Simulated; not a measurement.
# SbRh: a trial structure relaxed, part 4 of 4

Where does SbRh go from the start given, structure reported for this formula (Pnma, No. 62)?

DFT PBE, scalar-relativistic, plane waves, PAW.

## Step 5: Changing settings: hubbard.sites [{species: Rh, l: d, u_eff: 2.0}], hubbard.double_counting amf, dr2_threshold 1.0e-06

Contents of input.yaml:

```yaml
crystal:
  lattice:
    - [6.0374529428, 0.0, 0.0]
    - [0.0, 3.9211172883, 0.0]
    - [0.0, 0.0, 6.4242524014]
  atoms:
    - { symbol: Sb, position: [0.8032000952, 0.75, 0.5917706014] }
    - { symbol: Sb, position: [0.1967999048, 0.25, 0.4082293986] }
    - { symbol: Sb, position: [0.6967999048, 0.25, 0.0917706014] }
    - { symbol: Sb, position: [0.3032000952, 0.75, 0.9082293986] }
    - { symbol: Rh, position: [0.9939586752, 0.75, 0.1945689779] }
    - { symbol: Rh, position: [0.0060413248, 0.25, 0.8054310221] }
    - { symbol: Rh, position: [0.5060413248, 0.25, 0.6945689779] }
    - { symbol: Rh, position: [0.4939586752, 0.75, 0.3054310221] }
basis:
  ecutwfc: 420
kpoints:
  mp_grid: { grid: [6, 10, 6] }
hamiltonian:
  xc: pbe
  hubbard: { sites: [{ species: Rh, l: d, u_eff: 2.0 }], double_counting: amf }
scf:
  occupations: { method: gaussian, width: 0.1 }
  convergence: { dr2_threshold: 1.0e-06 }
output:
  forces: true
  eigenvalues: true
  stress: true
```

Started as:

```bash
$ dft run input.yaml --threads 1 --pin off --max-ram 2560MiB --backend cpu --events-out ev --progress --plain --runs-dir out
```

Output, shortened:

```text
Warning: scf.convergence.dr2_threshold = 1e-6 eV is looser than this run's default, which is 1e-7 eV or tighter. The error in the forces grows as the threshold's square root, so leave the key out unless less accurate forces are enough
Warning: output.stress: scf.convergence.dr2_threshold = 1e-6 eV is looser than the 8e-10 eV advised for a printed stress (1e-10 eV for each atom of the cell: 8). What an SCF threshold leaves in a stress goes as its square root, and in the free energy as the threshold itself, and one [...]
Warning: RAYON_NUM_THREADS=1 ignored (pool sized by the plan → 1); use --threads N
[...]
--- Forces (eV/Å), atoms counted from 1 ---
  atom   1  Sb     0.00862165     0.00000000    -0.01150457
  atom   2  Sb    -0.00862165     0.00000000     0.01150457
  atom   3  Sb    -0.00862165     0.00000000    -0.01150457
  atom   4  Sb     0.00862165     0.00000000     0.01150457
  atom   5  Rh     0.01104234    -0.00000000     0.04719477
  atom   6  Rh    -0.01104234     0.00000000    -0.04719477
  atom   7  Rh    -0.01104234     0.00000000     0.04719477
  atom   8  Rh     0.01104234    -0.00000000    -0.04719477
[...]
--- Stress (GPa, compression-positive) ---
        0.469244       0.000000       0.000000
        0.000000       0.114415       0.000000
        0.000000       0.000000       0.012246
  P = ⅓ Tr σ = 0.1986 GPa (1.986 kbar)
--- Band table (eV; the first three rows and the last of 96) ---
[...]
Occupation matrices written to <dir>
```

Run time: 1.7 min. Hardware: 1 thread of Intel Xeon Platinum 8259CL at 2.50GHz (Skylake/Cascade Lake), shared host; peak memory 1.6 GiB.

```csv
run,ending,energy change,pressure (GPa),gap (eV),force (eV/Å),cycles,time
step 4,converged,0,0.0,0.00,0.00,-,9.8 min
variant,converged,-25.0 meV/atom (U changed: no physical gain or loss),0.2,0.00,0.05,8,1.7 min
```

Changing the Hubbard U and convergence setting moves the energy by -25.0 meV/atom, and the largest force goes from 0.00 to 0.05 eV/Å. The U term adds an energy of its own, so the shift says nothing about which run is better.

## Step 6: Results

This closing draws on all 4 parts. Changes of volume or cell count from the first structure of part 1.

Formation energies count from the elements, computed with the same settings in runs not shown here.

| quantity | value |
| --- | --- |
| cell | a = 6.037 Å, b = 3.921 Å, c = 6.424 Å, α = 90.00°, β = 90.00°, γ = 90.00° |
| space group | Pnma (No. 62) |
| volume | 19.01 Å³/atom |
| gap on the mesh | none (metal) |
| formation energy from the elements | -0.468 eV/atom |

What this shows: The space group stayed Pnma, and from the first guess the volume went from 18.26 to 19.01 Å³/atom. With -0.47 eV/atom it lies under the elements, which doesn't yet make it stable against other compounds of them. Spin-orbit coupling is left out for Sb.
